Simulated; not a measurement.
# C2H5BFN: a spread of methods and bases

How do the results and run time of C2H5BFN respond when the settings are drawn wide?

Method: the settings change from run to run; program: unnamed code, Gaussian basis.

### Step 1. The geometry

An earlier PBE0-D4 in a triple-zeta def2 set relaxation fixed the geometry.

10 atoms, charge 0, spin multiplicity 1.

Atoms are counted from 1 here; the program's logs count them from 0.

Bond lengths: C1–N2 1.430 Å, C1–H6 1.094 Å, C1–H7 1.090 Å, C1–H8 1.092 Å, N2–B3 1.353 Å, N2–C4 1.418 Å, B3–C4 1.545 Å, B3–H9 1.182 Å, C4–F5 1.389 Å, C4–H10 1.089 Å. Angles: N2–C1–H6 110.4°, N2–C1–H7 109.7°, N2–C1–H8 110.2°, H6–C1–H7 109.1°, H6–C1–H8 108.4°, H7–C1–H8 109.0°, C1–N2–B3 157.0°, C1–N2–C4 135.2°, B3–N2–C4 67.7°, N2–B3–C4 58.1°, N2–B3–H9 144.7°, C4–B3–H9 157.1°, N2–C4–B3 54.1°, N2–C4–F5 114.9°, N2–C4–H10 118.9°, B3–C4–F5 120.4°, B3–C4–H10 129.1°, F5–C4–H10 107.8°.

### Step 2. wPBEh/def2-TZVPP

Options: atoms shaken by 0.03 Å, relativity set to none.

File in.yaml:

```yaml
crystal:
  periodic: [false, false, false]
  atoms:
    - {symbol: C, position_ang: [-0.915238, -0.112258, 1.094591]}
    - {symbol: N, position_ang: [0.005781, -0.253280, 0.010447]}
    - {symbol: B, position_ang: [0.748403, -0.898017, -0.969167]}
    - {symbol: C, position_ang: [0.783877, 0.666963, -0.860280]}
    - {symbol: F, position_ang: [0.080686, 1.514649, -1.613533]}
    - {symbol: H, position_ang: [-0.373354, 0.426972, 1.884932]}
    - {symbol: H, position_ang: [-1.179441, -1.047714, 1.406956]}
    - {symbol: H, position_ang: [-1.749251, 0.505245, 0.766962]}
    - {symbol: H, position_ang: [0.992340, -1.941958, -1.419974]}
    - {symbol: H, position_ang: [1.564091, 1.336493, -0.394936]}
basis:
  gaussian: {orbitals: def2-TZVPP}
hamiltonian: {xc: {name: wPBEh}, pseudopotentials: {relativity: none}}
output: {forces: true}
```

Started as:

```console
$ dft run in.yaml --threads 2 --pin off --events-out ev --progress --plain --max-ram 4352MiB
```

Standard output, shortened:

```text
Functional definition: wPBEh
  name "wPBEh"
  cite "Heyd, Scuseria & Ernzerhof, J. Chem. Phys. 118, 8207 (2003) doi:10.1063/1.1564060"
  cite "Krukau, Vydrov, Izmaylov & Scuseria, J. Chem. Phys. 125, 224106 (2006) doi:10.1063/1.2404663"
  cite "Heyd & Scuseria, J. Chem. Phys. 120, 7274 (2004) doi:10.1063/1.1668634"
  cite "Ernzerhof & Perdew, J. Chem. Phys. 109, 3313 (1998) doi:10.1063/1.476928"
  cite "Perdew, Burke & Ernzerhof, Phys. Rev. Lett. 77, 3865 (1996) doi:10.1103/PhysRevLett.77.3865"
  parent pbe
[...]
1135 factors; their error is unknown
106 factors; integrals over basis functions are off by at most 3.7e-7 eV
[...]
mean field -7033.11131871 eV, -258.4620737486 hartree, gradient 2.7e-5 eV, S^2 0.000000; 0 other end points of the search recorded, 0 dependent functions left out
[...]
reference -7033.11136152 eV, -258.4620753218 hartree; 19, 19 occupied and 206, 206 virtual orbitals, 1135 factors
Total energy: -7033.11136152 eV, -258.4620753218 hartree
Atom 0 at    -0.915238    -0.112258     1.094591 Å, force     1.646560     2.774902    -0.861141 eV/Å
Atom 1 at     0.005781    -0.253280     0.010447 Å, force     1.717658     0.195669    -2.337425 eV/Å
Atom 2 at     0.748403    -0.898017    -0.969167 Å, force    -1.016531     1.585064     1.166231 eV/Å
Atom 3 at     0.783877     0.666963    -0.860280 Å, force     1.045593    -0.878463     2.329258 eV/Å
Atom 4 at     0.080686     1.514649    -1.613533 Å, force    -1.302017     0.597611    -1.307807 eV/Å
Atom 5 at    -0.373354     0.426972     1.884932 Å, force    -0.391316    -0.132064     0.138979 eV/Å
Atom 6 at    -1.179441    -1.047714     1.406956 Å, force    -1.048436    -2.378193     0.973342 eV/Å
Atom 7 at    -1.749251     0.505245     0.766962 Å, force    -0.260587    -0.153646     0.155337 eV/Å
Atom 8 at     0.992340    -1.941958    -1.419974 Å, force     0.127660    -0.465616    -0.215486 eV/Å
Atom 9 at     1.564091     1.336493    -0.394936 Å, force    -0.518584    -1.145266    -0.041288 eV/Å
Dipole moment:    -0.081328    -0.174744     0.432811 e Å
```

Run time: 14 s. Hardware: 2 threads of AMD EPYC, shared host; peak memory 0.54 GiB.

Largest force 3.340 eV/Å, dipole 2.28 D.

### Step 3. rPW86-PBE/aug-cc-pVDZ

Options: finite nuclei.

File in.yaml:

```yaml
crystal:
  periodic: [false, false, false]
  atoms:
    - {symbol: C, position_ang: [-0.852996, -0.111397, 1.091177]}
    - {symbol: N, position_ang: [0.052667, -0.249016, -0.006814]}
    - {symbol: B, position_ang: [0.766463, -0.891588, -0.959630]}
    - {symbol: C, position_ang: [0.794051, 0.646553, -0.818574]}
    - {symbol: F, position_ang: [0.029398, 1.443072, -1.660951]}
    - {symbol: H, position_ang: [-0.363870, 0.396656, 1.927158]}
    - {symbol: H, position_ang: [-1.186866, -1.096352, 1.418341]}
    - {symbol: H, position_ang: [-1.723046, 0.477121, 0.791622]}
    - {symbol: H, position_ang: [1.020980, -1.947069, -1.428094]}
    - {symbol: H, position_ang: [1.546321, 1.280822, -0.351236]}
basis:
  gaussian: {orbitals: aug-cc-pVDZ, nuclear_model: gaussian}
hamiltonian: {xc: {name: rPW86-PBE}}
output: {forces: true}
```

The command is unchanged.

Standard output, shortened:

```text
Functional definition: rPW86-PBE
  name "rPW86-PBE"
  cite "Murray, Lee & Langreth, J. Chem. Theory Comput. 5, 2754 (2009) doi:10.1021/ct900365q"
  cite "Perdew, Burke & Ernzerhof, Phys. Rev. Lett. 77, 3865 (1996) doi:10.1103/PhysRevLett.77.3865"
  parent pbe
[...]
1395 factors; their error is unknown
[...]
mean field -7052.63260704 eV, -259.1794678625 hartree, gradient 2.5e-5 eV, S^2 0.000000; 0 other end points of the search recorded, 0 dependent functions left out
[...]
reference -7052.63278640 eV, -259.1794744541 hartree; 19, 19 occupied and 141, 141 virtual orbitals, 1395 factors
Total energy: -7052.63278640 eV, -259.1794744541 hartree
Atom 0 at    -0.852996    -0.111397     1.091177 Å, force    -0.223044     0.006446     0.269080 eV/Å
Atom 1 at     0.052667    -0.249016    -0.006814 Å, force    -0.244890    -0.246432     0.316339 eV/Å
Atom 2 at     0.766463    -0.891588    -0.959630 Å, force     0.325547    -0.561589    -0.430640 eV/Å
Atom 3 at     0.794051     0.646553    -0.818574 Å, force     0.879962    -0.232041     0.340254 eV/Å
Atom 4 at     0.029398     1.443072    -1.660951 Å, force    -0.792285     0.870424    -0.920844 eV/Å
Atom 5 at    -0.363870     0.396656     1.927158 Å, force     0.170264     0.190939     0.301480 eV/Å
Atom 6 at    -1.186866    -1.096352     1.418341 Å, force    -0.127409    -0.346297     0.123362 eV/Å
Atom 7 at    -1.723046     0.477121     0.791622 Å, force    -0.315807     0.214928    -0.094279 eV/Å
Atom 8 at     1.020980    -1.947069    -1.428094 Å, force     0.030421    -0.143453    -0.070996 eV/Å
Atom 9 at     1.546321     1.280822    -0.351236 Å, force     0.297240     0.247074     0.166244 eV/Å
Dipole moment:    -0.062451    -0.197909     0.515823 e Å
```

Wall time 18 s (2 threads of AMD EPYC, shared host).

Largest force 1.494 eV/Å, dipole 2.67 D.

### Step 4. SPW92/def2-TZVPD

Options: density fitting with def2-universal-jkfit.

Edit in.yaml of step 3 so:

```diff
@@ -14,4 +14,4 @@
 basis:
-  gaussian: {orbitals: aug-cc-pVDZ, nuclear_model: gaussian}
-hamiltonian: {xc: {name: rPW86-PBE}}
+  gaussian: {orbitals: def2-TZVPD, fitting: {mean_field: def2-universal-jkfit}}
+hamiltonian: {xc: {name: SPW92}}
 output: {forces: true}
```

Same command.

Standard output, shortened:

```text
Functional definition: SPW92
  name "SPW92"
  cite "Dirac, Proc. Camb. Phil. Soc. 26, 376 (1930) doi:10.1017/S0305004100016108"
  cite "Slater, Phys. Rev. 81, 385 (1951) doi:10.1103/PhysRev.81.385"
  cite "Perdew & Wang, Phys. Rev. B 45, 13244 (1992) doi:10.1103/PhysRevB.45.13244"
[...]
469 factors; integrals over basis functions are off by at most 1.6e0 eV
[...]
mean field -6983.66854322 eV, -256.6450852629 hartree, gradient 6.1e-5 eV, S^2 0.000000; 0 other end points of the search recorded, 0 dependent functions left out
[...]
reference -6983.66859867 eV, -256.6450873005 hartree; 19, 19 occupied and 214, 214 virtual orbitals, 469 factors
Total energy: -6983.66859867 eV, -256.6450873005 hartree
Atom 0 at    -0.852996    -0.111397     1.091177 Å, force     0.400609    -0.086099    -0.463281 eV/Å
Atom 1 at     0.052667    -0.249016    -0.006814 Å, force    -0.143357     0.119694     0.125694 eV/Å
Atom 2 at     0.766463    -0.891588    -0.959630 Å, force    -0.038698     0.176523     0.060236 eV/Å
Atom 3 at     0.794051     0.646553    -0.818574 Å, force    -0.300478    -0.211197    -0.039968 eV/Å
Atom 4 at     0.029398     1.443072    -1.660951 Å, force    -0.010057    -0.053507     0.010400 eV/Å
Atom 5 at    -0.363870     0.396656     1.927158 Å, force     0.148328     0.161092     0.237467 eV/Å
Atom 6 at    -1.186866    -1.096352     1.418341 Å, force    -0.106438    -0.291408     0.099025 eV/Å
Atom 7 at    -1.723046     0.477121     0.791622 Å, force    -0.253145     0.183476    -0.094489 eV/Å
Atom 8 at     1.020980    -1.947069    -1.428094 Å, force     0.041002    -0.206515    -0.087486 eV/Å
Atom 9 at     1.546321     1.280822    -0.351236 Å, force     0.262234     0.207940     0.152401 eV/Å
Dipole moment:    -0.072225    -0.191773     0.529120 e Å
```

Wall time 5.5 s (2 threads of AMD EPYC, shared host); peak memory 0.27 GiB.

Largest force 0.618 eV/Å, dipole 2.73 D.

### Step 5. B2GP-PLYP/cc-pVDZ

Set apart from the defaults: the search for lower states set to light.

Edit in.yaml of step 4 so:

```diff
@@ -14,4 +14,5 @@
 basis:
-  gaussian: {orbitals: def2-TZVPD, fitting: {mean_field: def2-universal-jkfit}}
-hamiltonian: {xc: {name: SPW92}}
+  gaussian: {orbitals: cc-pVDZ}
+hamiltonian: {xc: {name: B2GP-PLYP}}
+scf: {lower_state_search: light}
 output: {forces: true}
```

Same command.

Standard output, shortened:

```text
Functional definition: B2GP-PLYP
  name "B2GP-PLYP"
  cite "Karton, Tarnopolsky, Lamère, Schatz & Martin, J. Phys. Chem. A 112, 12868 (2008) doi:10.1021/jp801805p"
  cite "Becke, Phys. Rev. A 38, 3098 (1988) doi:10.1103/PhysRevA.38.3098"
  cite "Lee, Yang & Parr, Phys. Rev. B 37, 785 (1988) doi:10.1103/PhysRevB.37.785"
[...]
872 factors; integrals over basis functions are off by at most 1.0e-3 eV
[...]
mean field -7021.53954267 eV, -258.0368188225 hartree, gradient 3.7e-6 eV, S^2 0.000000; 0 other end points of the search recorded, 0 dependent functions left out
5 core orbitals not correlated: weight in the atoms' cores, before any rotation towards them, 1.000 or more for the frozen orbitals, at most 0.000 for the correlated occupied ones
reference -7021.53965158 eV, -258.0368228252 hartree; 14, 14 occupied and 76, 76 virtual orbitals, 872 factors
[...]
Atom 0 at    -0.852996    -0.111397     1.091177 Å, force    -0.107436     0.010837     0.110100 eV/Å
Atom 1 at     0.052667    -0.249016    -0.006814 Å, force    -0.232606    -0.097807     0.334457 eV/Å
Atom 2 at     0.766463    -0.891588    -0.959630 Å, force     0.212499    -0.396211    -0.331401 eV/Å
Atom 3 at     0.794051     0.646553    -0.818574 Å, force     0.209612     0.309994    -0.276447 eV/Å
Atom 4 at     0.029398     1.443072    -1.660951 Å, force    -0.154776     0.143786    -0.124732 eV/Å
Atom 5 at    -0.363870     0.396656     1.927158 Å, force     0.104420     0.107314     0.168813 eV/Å
Atom 6 at    -1.186866    -1.096352     1.418341 Å, force    -0.072531    -0.210371     0.074304 eV/Å
Atom 7 at    -1.723046     0.477121     0.791622 Å, force    -0.177695     0.127897    -0.069107 eV/Å
Atom 8 at     1.020980    -1.947069    -1.428094 Å, force     0.036945    -0.113770    -0.028185 eV/Å
Atom 9 at     1.546321     1.280822    -0.351236 Å, force     0.181569     0.118329     0.142199 eV/Å
Dipole moment:    -0.070829    -0.170880     0.513018 e Å
```

It took 13 s on 2 threads of AMD EPYC, shared host.

Largest force 0.559 eV/Å, dipole 2.62 D.

(Part 1 of 2 ends here.)
